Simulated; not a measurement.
**C₂H₈BN: one molecule under many settings**

How do the results and run time of C₂H₈BN respond when the settings are drawn wide?

Program: an electronic-structure code, Gaussian basis. Level of theory: the settings change from run to run. These are calculated values, not measurements.

### 1 The molecule

The geometry comes from an earlier relaxation with PBE0-D4 in a triple-zeta def2 set; it is a stationary point, not always the lowest conformer.

SMILES `CBCN`, 12 atoms, charge 0, spin multiplicity 1.

Atoms are counted from 1 here; the program's logs count them from 0.

Bond lengths: C1–B2 1.557 Å, C1–H5 1.092 Å, C1–H6 1.100 Å, C1–H7 1.094 Å, B2–C3 1.555 Å, B2–H8 1.205 Å, C3–N4 1.451 Å, C3–H9 1.114 Å, C3–H10 1.099 Å, N4–H11 1.011 Å, N4–H12 1.011 Å. Angles: B2–C1–H5 115.2°, B2–C1–H6 107.2°, B2–C1–H7 112.2°, H5–C1–H6 107.6°, H5–C1–H7 109.3°, H6–C1–H7 104.8°, C1–B2–C3 121.9°, C1–B2–H8 118.9°, C3–B2–H8 119.2°, B2–C3–N4 116.5°, B2–C3–H9 102.1°, B2–C3–H10 109.3°, N4–C3–H9 114.4°, N4–C3–H10 109.9°, H9–C3–H10 103.5°, C3–N4–H11 112.2°, C3–N4–H12 110.9°, H11–N4–H12 107.8°.

### 2 B2GP-PLYP/cc-pVDZ

Options: unrestricted orbitals, relativity set to scalar.

The input, in.yaml:

```yaml
crystal:
  periodic: [false, false, false]
  atoms:
    - {symbol: C, position_ang: [-1.132781, 1.453492, -0.321350]}
    - {symbol: B, position_ang: [-0.651712, 0.030338, 0.088705]}
    - {symbol: C, position_ang: [0.847147, -0.379471, 0.026255]}
    - {symbol: N, position_ang: [1.211386, -1.610585, 0.702887]}
    - {symbol: H, position_ang: [-0.364425, 2.095575, -0.758279]}
    - {symbol: H, position_ang: [-1.500162, 1.947422, 0.589784]}
    - {symbol: H, position_ang: [-1.999187, 1.420081, -0.989233]}
    - {symbol: H, position_ang: [-1.469699, -0.783863, 0.434850]}
    - {symbol: H, position_ang: [1.044086, -0.380961, -1.070397]}
    - {symbol: H, position_ang: [1.466257, 0.448726, 0.397525]}
    - {symbol: H, position_ang: [2.106180, -1.965799, 0.393862]}
    - {symbol: H, position_ang: [0.520011, -2.329955, 0.539391]}
basis:
  gaussian: {orbitals: cc-pVDZ}
magnetization: {spin_polarized: true, initial_magnetization: 0}
hamiltonian: {xc: {name: B2GP-PLYP}, pseudopotentials: {relativity: scalar}}
output: {forces: true}
```

Started as:

```bash
dft run in.yaml --threads 2 --pin off --events-out ev --progress --plain --max-ram 4352MiB
```

Output, shortened:

```text
Functional definition: B2GP-PLYP
  name "B2GP-PLYP"
  cite "Karton, Tarnopolsky, Lamère, Schatz & Martin, J. Phys. Chem. A 112, 12868 (2008) doi:10.1021/jp801805p"
  cite "Becke, Phys. Rev. A 38, 3098 (1988) doi:10.1103/PhysRevA.38.3098"
  cite "Lee, Yang & Parr, Phys. Rev. B 37, 785 (1988) doi:10.1103/PhysRevB.37.785"
[...]
872 factors; integrals over basis functions are off by at most 1.2e-3 eV
[...]
mean field -4359.76588977 eV, -160.2184412937 hartree, gradient 2.4e-6 eV, S^2 0.000000; 0 other end points of the search recorded, 0 dependent functions left out
4 core orbitals not correlated: weight in the atoms' cores, before any rotation towards them, 1.000 or more for the frozen orbitals, at most 0.000 for the correlated occupied ones
reference -4359.76600526 eV, -160.2184455377 hartree; 12, 12 occupied and 80, 80 virtual orbitals, 872 factors
second order -17.02067398 eV of doubles, -0.00000000 eV of singles
[...]
Total energy: -4365.89344789 eV, -160.4436249011 hartree
Relativity: scalar
Atom 0 at    -1.132781     1.453492    -0.321350 Å, force    -0.007236     0.051549    -0.032363 eV/Å
Atom 1 at    -0.651712     0.030338     0.088705 Å, force    -0.066829    -0.087628     0.084303 eV/Å
Atom 2 at     0.847147    -0.379471     0.026255 Å, force     0.116825    -0.148527    -0.079235 eV/Å
Atom 3 at     1.211386    -1.610585     0.702887 Å, force    -0.027798     0.155669     0.524324 eV/Å
Atom 4 at    -0.364425     2.095575    -0.758279 Å, force     0.167392     0.131249    -0.094732 eV/Å
Atom 5 at    -1.500162     1.947422     0.589784 Å, force    -0.068568     0.094202     0.201697 eV/Å
Atom 6 at    -1.999187     1.420081    -0.989233 Å, force    -0.187010    -0.017526    -0.154301 eV/Å
Atom 7 at    -1.469699    -0.783863     0.434850 Å, force    -0.120782    -0.100160     0.038060 eV/Å
Atom 8 at     1.044086    -0.380961    -1.070397 Å, force     0.021069     0.043827    -0.236648 eV/Å
Atom 9 at     1.466257     0.448726     0.397525 Å, force     0.126640     0.174121     0.065892 eV/Å
Atom 10 at     2.106180    -1.965799     0.393862 Å, force     0.158652    -0.106128    -0.153975 eV/Å
Atom 11 at     0.520011    -2.329955     0.539391 Å, force    -0.112355    -0.190651    -0.163021 eV/Å
Dipole moment:     0.040785     0.006417    -0.259717 e Å
```

Wall time 8.5 s (2 threads of Arm Neoverse V1, shared host); peak memory 0.48 GiB.

Largest force 0.548 eV/Å, dipole 1.26 D, ⟨S²⟩ 0.000.

### 3 BHLYP/def2-mTZVP

Set apart from the defaults: the search for lower states set to off.

Changes to in.yaml since step 2:

```diff
@@ -16,5 +16,4 @@
 basis:
-  gaussian: {orbitals: cc-pVDZ}
-magnetization: {spin_polarized: true, initial_magnetization: 0}
-hamiltonian: {xc: {name: B2GP-PLYP}, pseudopotentials: {relativity: scalar}}
-output: {forces: true}
+  gaussian: {orbitals: def2-mTZVP}
+hamiltonian: {xc: {name: BHLYP}}
+scf: {lower_state_search: off}
```

The command is unchanged.

Output, shortened:

```text
Functional definition: BHLYP
  name "BHLYP"
  cite "Becke, J. Chem. Phys. 98, 1372 (1993) doi:10.1063/1.464304"
  cite "Becke, Phys. Rev. A 38, 3098 (1988) doi:10.1103/PhysRevA.38.3098"
  cite "Lee, Yang & Parr, Phys. Rev. B 37, 785 (1988) doi:10.1103/PhysRevB.37.785"
[...]
1164 factors; their error is unknown
[...]
mean field -4368.95090680 eV, -160.5559844436 hartree, gradient 3.8e-6 eV, S^2 0.000000; 0 other end points of the search recorded, 0 dependent functions left out
reference -4368.95109474 eV, -160.5559913502 hartree; 16, 16 occupied and 84, 84 virtual orbitals, 1164 factors
Total energy: -4368.95109474 eV, -160.5559913502 hartree
Checks for a lower state left out: stability, starts, cluster_reference, orbital_swaps, neighbouring_geometries, increment
```

It took 0.95 s on 2 threads of Arm Neoverse V1, shared host; peak memory 0.48 GiB.

### 4 PBE-QIDH/def2-TZVP

Set apart from the defaults: multiplicity 3, atoms shaken by 0.08 Å.

The input, in.yaml:

```yaml
crystal:
  periodic: [false, false, false]
  atoms:
    - {symbol: C, position_ang: [-1.251546, 1.328166, -0.438574]}
    - {symbol: B, position_ang: [-0.617369, 0.056631, 0.060589]}
    - {symbol: C, position_ang: [0.994764, -0.383057, -0.029238]}
    - {symbol: N, position_ang: [1.198904, -1.449122, 0.768899]}
    - {symbol: H, position_ang: [-0.467563, 2.111808, -0.801427]}
    - {symbol: H, position_ang: [-1.474894, 1.974663, 0.595445]}
    - {symbol: H, position_ang: [-2.045660, 1.443995, -0.988274]}
    - {symbol: H, position_ang: [-1.474655, -0.893030, 0.422891]}
    - {symbol: H, position_ang: [1.065931, -0.425892, -0.940543]}
    - {symbol: H, position_ang: [1.544964, 0.441191, 0.309018]}
    - {symbol: H, position_ang: [2.180305, -2.090990, 0.357678]}
    - {symbol: H, position_ang: [0.531028, -2.448465, 0.469170]}
basis:
  gaussian: {orbitals: def2-TZVP}
magnetization: {spin_polarized: true, initial_magnetization: 2}
hamiltonian: {xc: {name: PBE-QIDH}}
```

Launched as before.

Output, shortened:

```text
Functional definition: PBE-QIDH
  name "PBE-QIDH"
  cite "Brémond, Sancho-García, Pérez-Jiménez & Adamo, J. Chem. Phys. 141, 031101 (2014) doi:10.1063/1.4890314"
  cite "Perdew, Burke & Ernzerhof, Phys. Rev. Lett. 77, 3865 (1996) doi:10.1103/PhysRevLett.77.3865"
[...]
1196 factors; integrals over basis functions are off by at most 1.0e-3 eV
[...]
mean field -4350.32312237 eV, -159.8714259920 hartree, gradient 6.1e-6 eV, S^2 2.014688; 2 other end points of the search recorded, 0 dependent functions left out
4 core orbitals not correlated: weight in the atoms' cores, before any rotation towards them, 1.000 or more for the frozen orbitals, at most 0.000 for the correlated occupied ones
reference -4350.32313663 eV, -159.8714265162 hartree; 13, 11 occupied and 155, 157 virtual orbitals, 1196 factors
second order -20.28619685 eV of doubles, -0.00000000 eV of singles
Total energy: -4357.08520225 eV, -160.1199278442 hartree
```

It took 13 s on 2 threads of Arm Neoverse V1, shared host; peak memory 0.48 GiB.

⟨S²⟩ 2.015.

### 5 SPW92/6-31++G**

The input, in.yaml:

```yaml
crystal:
  periodic: [false, false, false]
  atoms:
    - {symbol: C, position_ang: [-1.132781, 1.453492, -0.321350]}
    - {symbol: B, position_ang: [-0.651712, 0.030338, 0.088705]}
    - {symbol: C, position_ang: [0.847147, -0.379471, 0.026255]}
    - {symbol: N, position_ang: [1.211386, -1.610585, 0.702887]}
    - {symbol: H, position_ang: [-0.364425, 2.095575, -0.758279]}
    - {symbol: H, position_ang: [-1.500162, 1.947422, 0.589784]}
    - {symbol: H, position_ang: [-1.999187, 1.420081, -0.989233]}
    - {symbol: H, position_ang: [-1.469699, -0.783863, 0.434850]}
    - {symbol: H, position_ang: [1.044086, -0.380961, -1.070397]}
    - {symbol: H, position_ang: [1.466257, 0.448726, 0.397525]}
    - {symbol: H, position_ang: [2.106180, -1.965799, 0.393862]}
    - {symbol: H, position_ang: [0.520011, -2.329955, 0.539391]}
basis:
  gaussian: {orbitals: "6-31++G**"}
hamiltonian: {xc: {name: SPW92}}
```

Same command.

Output:

```text
Functional definition: SPW92
  name "SPW92"
  cite "Dirac, Proc. Camb. Phil. Soc. 26, 376 (1930) doi:10.1017/S0305004100016108"
  cite "Slater, Phys. Rev. 81, 385 (1951) doi:10.1103/PhysRev.81.385"
  cite "Perdew & Wang, Phys. Rev. B 45, 13244 (1992) doi:10.1103/PhysRevB.45.13244"
  exchange = slater_x
  correlation = pw_c
1265 factors; their error is unknown
mean field evaluation 1: about -4308.4575 eV, gradient 9.4e1 eV
mean field evaluation 2: about -4227.9864 eV, gradient 1.7e2 eV
mean field evaluation 4: about -4328.9789 eV, gradient 1.4e1 eV
mean field evaluation 8: about -4329.4793 eV, gradient 2.5e-1 eV
mean field evaluation 16: about -4329.4092 eV, gradient 3.0e-4 eV
mean field -4329.40921430 eV, -159.1028540464 hartree, gradient 1.7e-5 eV, S^2 0.000000; 0 other end points of the search recorded, 0 dependent functions left out
reference -4329.40929821 eV, -159.1028571303 hartree; 16, 16 occupied and 108, 108 virtual orbitals, 1265 factors
Total energy: -4329.40929821 eV, -159.1028571303 hartree
```

Wall time 1.1 s (2 threads of Arm Neoverse V1, shared host); peak memory 0.48 GiB.

### 6 B97/x2c-TZVPPall

This run has unrestricted orbitals, density fitting with cc-pVTZ-jkfit, the search for lower states set to full.

Changes to in.yaml since step 5:

```diff
@@ -16,3 +16,5 @@
 basis:
-  gaussian: {orbitals: "6-31++G**"}
-hamiltonian: {xc: {name: SPW92}}
+  gaussian: {orbitals: x2c-TZVPPall, fitting: {mean_field: cc-pVTZ-jkfit}}
+magnetization: {spin_polarized: true, initial_magnetization: 0}
+hamiltonian: {xc: {name: B97}}
+scf: {lower_state_search: full}
```

The command is unchanged.

Output, shortened:

```text
Functional definition: B97
  name "B97"
  cite "Becke, J. Chem. Phys. 107, 8554 (1997) doi:10.1063/1.475007"
[...]
      + integral(e_c_pw_opposite_spin*poly(b97_u_opposite, cos0, cos1, cos2))
556 factors; integrals over basis functions are off by at most 7.0e-1 eV
[...]
mean field -4372.70103570 eV, -160.6937991388 hartree, gradient 1.9e-5 eV, S^2 0.000000; 0 other end points of the search recorded, 0 dependent functions left out
reference -4372.70106276 eV, -160.6938001331 hartree; 16, 16 occupied and 220, 220 virtual orbitals, 556 factors
Total energy: -4372.70106276 eV, -160.6938001331 hartree
Relativity: scalar
```

It took 13 s on 2 threads of Arm Neoverse V1, shared host; peak memory 0.49 GiB.

⟨S²⟩ 0.000.

### 7 revPBE0/STO-3G

This run has a point charge of 2.00 e beside it, the search for lower states set to full.

Changes to in.yaml since step 6:

```diff
@@ -16,5 +16,5 @@
 basis:
-  gaussian: {orbitals: x2c-TZVPPall, fitting: {mean_field: cc-pVTZ-jkfit}}
-magnetization: {spin_polarized: true, initial_magnetization: 0}
-hamiltonian: {xc: {name: B97}}
+  gaussian: {orbitals: STO-3G, point_charges: [{charge: 2.00, position_ang: [4.639, 0.497, -0.075]}]}
+hamiltonian: {xc: {name: revPBE0}}
 scf: {lower_state_search: full}
+output: {forces: true}
```

Same command.

Output, shortened:

```text
Functional definition: revPBE0
  name "revPBE0"
  cite "Zhang & Yang, Phys. Rev. Lett. 80, 890 (1998) doi:10.1103/PhysRevLett.80.890"
  cite "Adamo & Barone, J. Chem. Phys. 110, 6158 (1999) doi:10.1063/1.478522"
  cite "Perdew, Burke & Ernzerhof, Phys. Rev. Lett. 77, 3865 (1996) doi:10.1103/PhysRevLett.77.3865"
[...]
384 factors; integrals over basis functions are off by at most 1.0e-4 eV
[...]
mean field -4315.26217234 eV, -158.5829598438 hartree, gradient 1.9e-5 eV, S^2 0.000000; 0 other end points of the search recorded, 0 dependent functions left out
[...]
reference -4315.26219502 eV, -158.5829606771 hartree; 16, 16 occupied and 12, 12 virtual orbitals, 384 factors
Total energy: -4315.26219502 eV, -158.5829606771 hartree
Atom 0 at    -1.132781     1.453492    -0.321350 Å, force     0.216847     0.043841     0.127351 eV/Å
[...]
Atom 2 at     0.847147    -0.379471     0.026255 Å, force     0.525129     0.627878    -1.094195 eV/Å
Atom 3 at     1.211386    -1.610585     0.702887 Å, force     0.018938     1.048445     1.983786 eV/Å
Atom 4 at    -0.364425     2.095575    -0.758279 Å, force     0.072330     0.146708    -0.118446 eV/Å
Atom 5 at    -1.500162     1.947422     0.589784 Å, force    -0.081481     0.110621     0.174343 eV/Å
Atom 6 at    -1.999187     1.420081    -0.989233 Å, force    -0.135983    -0.078328    -0.172089 eV/Å
Atom 7 at    -1.469699    -0.783863     0.434850 Å, force     0.627641     0.488433    -0.247178 eV/Å
Atom 8 at     1.044086    -0.380961    -1.070397 Å, force     0.083699    -0.116058    -0.345887 eV/Å
Atom 9 at     1.466257     0.448726     0.397525 Å, force     0.270308     0.362388     0.301958 eV/Å
Atom 10 at     2.106180    -1.965799     0.393862 Å, force     1.508561    -0.957203    -0.924557 eV/Å
Atom 11 at     0.520011    -2.329955     0.539391 Å, force    -1.121905    -1.202106    -0.248751 eV/Å
Dipole moment:    -0.269213    -0.026312    -0.299709 e Å
```

It took 0.85 s on 2 threads of Arm Neoverse V1, shared host; peak memory 0.48 GiB.

Largest force 2.244 eV/Å, dipole 1.94 D.

### 8 wB97X/ANO-RCC-VTZP

This run has density fitting with cc-pVTZ-jkfit, high accuracy.

Changes to in.yaml since step 7:

```diff
@@ -16,5 +16,5 @@
 basis:
-  gaussian: {orbitals: STO-3G, point_charges: [{charge: 2.00, position_ang: [4.639, 0.497, -0.075]}]}
-hamiltonian: {xc: {name: revPBE0}}
-scf: {lower_state_search: full}
+  gaussian: {orbitals: ANO-RCC-VTZP, fitting: {mean_field: cc-pVTZ-jkfit}}
+hamiltonian: {xc: {name: wB97X}}
+accuracy: high
 output: {forces: true}
```

The command is unchanged.

Output, shortened:

```text
Functional definition: wB97X
  name "wB97X"
  cite "Chai & Head-Gordon, J. Chem. Phys. 128, 084106 (2008) doi:10.1063/1.2834918"
  cite "Becke, J. Chem. Phys. 107, 8554 (1997) doi:10.1063/1.475007"
[...]
  # The coefficients of nought are those of the uniform gas.
[...]
      + exact_x_lr(omega)
[...]
      + integral(e_c_pw_opposite_spin*poly(b97_u_opposite, 1, cos1, cos2, cos3, cos4))
556 factors; integrals over basis functions are off by at most 4.1e-1 eV
556 factors; integrals over basis functions are off by at most 1.4e-3 eV
[...]
mean field -4373.14485426 eV, -160.7101091699 hartree, gradient 2.7e-8 eV, S^2 0.000000; 0 other end points of the search recorded, 0 dependent functions left out
[...]
reference -4373.14484786 eV, -160.7101089347 hartree; 16, 16 occupied and 216, 216 virtual orbitals, 556 factors
Total energy: -4373.14484786 eV, -160.7101089347 hartree
Relativity: scalar
[...]
Atom 2 at     0.847147    -0.379471     0.026255 Å, force     0.138588     0.252570    -0.193220 eV/Å
Atom 3 at     1.211386    -1.610585     0.702887 Å, force     0.047372    -0.218930    -0.017115 eV/Å
Atom 4 at    -0.364425     2.095575    -0.758279 Å, force    -0.038221    -0.041904     0.019556 eV/Å
Atom 5 at    -1.500162     1.947422     0.589784 Å, force     0.037143    -0.037034    -0.067041 eV/Å
Atom 6 at    -1.999187     1.420081    -0.989233 Å, force     0.068161    -0.002477     0.036712 eV/Å
Atom 7 at    -1.469699    -0.783863     0.434850 Å, force     0.017378     0.008177    -0.003230 eV/Å
Atom 8 at     1.044086    -0.380961    -1.070397 Å, force     0.002442    -0.039045     0.120514 eV/Å
Atom 9 at     1.466257     0.448726     0.397525 Å, force    -0.049470    -0.068391    -0.010440 eV/Å
Atom 10 at     2.106180    -1.965799     0.393862 Å, force    -0.083871     0.020423     0.040482 eV/Å
Atom 11 at     0.520011    -2.329955     0.539391 Å, force     0.065491     0.038082     0.028745 eV/Å
Dipole moment:     0.032593     0.027051    -0.272568 e Å
```

Wall time 55 s (2 threads of Arm Neoverse V1, shared host); peak memory 0.85 GiB.

Largest force 0.347 eV/Å, dipole 1.32 D.

### 9 revPBE0/cc-pVTZ

This run has atoms shaken by 0.03 Å, D3(BJ) dispersion, high accuracy.

The input, in.yaml:

```yaml
crystal:
  periodic: [false, false, false]
  atoms:
    - {symbol: C, position_ang: [-1.086588, 1.481054, -0.315868]}
    - {symbol: B, position_ang: [-0.648056, 0.035937, 0.090269]}
    - {symbol: C, position_ang: [0.863086, -0.420462, 0.010716]}
    - {symbol: N, position_ang: [1.192028, -1.595140, 0.681455]}
    - {symbol: H, position_ang: [-0.323043, 2.167408, -0.709947]}
    - {symbol: H, position_ang: [-1.466602, 1.917024, 0.616227]}
    - {symbol: H, position_ang: [-2.043734, 1.402864, -1.024617]}
    - {symbol: H, position_ang: [-1.458795, -0.793495, 0.454716]}
    - {symbol: H, position_ang: [1.039290, -0.418360, -0.999632]}
    - {symbol: H, position_ang: [1.469330, 0.430847, 0.461966]}
    - {symbol: H, position_ang: [2.067087, -1.954126, 0.385185]}
    - {symbol: H, position_ang: [0.512380, -2.322616, 0.543512]}
basis:
  gaussian: {orbitals: cc-pVTZ}
hamiltonian: {xc: {name: revPBE0}, dispersion: d3bj}
accuracy: high
output: {forces: true}
```

Launched as before.

Output, shortened:

```text
Functional definition: revPBE0
  name "revPBE0"
  cite "Zhang & Yang, Phys. Rev. Lett. 80, 890 (1998) doi:10.1103/PhysRevLett.80.890"
  cite "Adamo & Barone, J. Chem. Phys. 110, 6158 (1999) doi:10.1063/1.478522"
  cite "Perdew, Burke & Ernzerhof, Phys. Rev. Lett. 77, 3865 (1996) doi:10.1103/PhysRevLett.77.3865"
[...]
4238 factors; integrals over basis functions are off by at most 1.2e-8 eV
[...]
mean field -4369.83478185 eV, -160.5884662527 hartree, gradient 5.4e-8 eV, S^2 0.000000; 0 other end points of the search recorded, 0 dependent functions left out
[...]
reference -4369.83478574 eV, -160.5884663956 hartree; 16, 16 occupied and 216, 216 virtual orbitals, 4238 factors
Total energy: -4370.26249823 eV, -160.6041845396 hartree
Atom 0 at    -1.086588     1.481054    -0.315868 Å, force    -1.873678    -0.432192    -1.109108 eV/Å
[...]
Atom 2 at     0.863086    -0.420462     0.010716 Å, force    -1.159793     2.762487     2.733016 eV/Å
Atom 3 at     1.192028    -1.595140     0.681455 Å, force     0.003348    -1.674291     1.257959 eV/Å
Atom 4 at    -0.323043     2.167408    -0.709947 Å, force    -0.260005    -0.338158    -0.092804 eV/Å
Atom 5 at    -1.466602     1.917024     0.616227 Å, force    -0.177344     0.153345     0.003788 eV/Å
Atom 6 at    -2.043734     1.402864    -1.024617 Å, force     2.017291     0.411334     1.360899 eV/Å
Atom 7 at    -1.458795    -0.793495     0.454716 Å, force     0.011622     0.320685    -0.083179 eV/Å
Atom 8 at     1.039290    -0.418360    -0.999632 Å, force     0.802997     0.179385    -3.136253 eV/Å
Atom 9 at     1.469330     0.430847     0.461966 Å, force    -0.512760    -0.592946    -0.694885 eV/Å
Atom 10 at     2.067087    -1.954126     0.385185 Å, force     0.853569    -0.423358    -0.176217 eV/Å
Atom 11 at     0.512380    -2.322616     0.543512 Å, force    -0.216844    -0.163455    -0.009747 eV/Å
Dipole moment:     0.036739    -0.006023    -0.246579 e Å
```

It took 31 s on 2 threads of Arm Neoverse V1, shared host; peak memory 1.5 GiB.

Largest force 4.055 eV/Å, dipole 1.20 D.

### 10 All runs side by side

```
             level  charge  multiplicity               geometry  functions  energy (eV)    time
 B2GP-PLYP/cc-pVDZ       0             1                relaxed         96    -4365.893   8.5 s
  BHLYP/def2-mTZVP       0             1                relaxed        100    -4368.951  0.95 s
PBE-QIDH/def2-TZVP       0             3                 shaken        172    -4357.085    13 s
   SPW92/6-31++G**       0             1                relaxed        124    -4329.409   1.1 s
  B97/x2c-TZVPPall       0             1                relaxed        236    -4372.701    13 s
    revPBE0/STO-3G       0             1  relaxed, point charge         28    -4315.262  0.85 s
wB97X/ANO-RCC-VTZP       0             1                relaxed        232    -4373.145    55 s
   revPBE0/cc-pVTZ       0             1                 shaken        232    -4370.262    31 s
```

### 11 Outcome

| quantity | value |
| --- | --- |
| runs | 8 |
| quickest | revPBE0/STO-3G, 0.85 s |
| slowest | wB97X/ANO-RCC-VTZP, 55 s |
| spread of total energies, same state and geometry | 43.7 eV |
| dipole, same state and geometry | 1.26 to 1.32 D |

What this shows: wB97X/ANO-RCC-VTZP took 64 times as long as revPBE0/STO-3G. The jobs differ in tasks and options as well as level. The totals spread over 44 eV; they can't be compared across methods or bases. At the PBE0-D4/def2-TZVP geometry and in the same state, runs without warnings or point charges leave forces up to 0.55 eV/Å (B2GP-PLYP/cc-pVDZ), against 4.1 eV/Å where the atoms were moved.
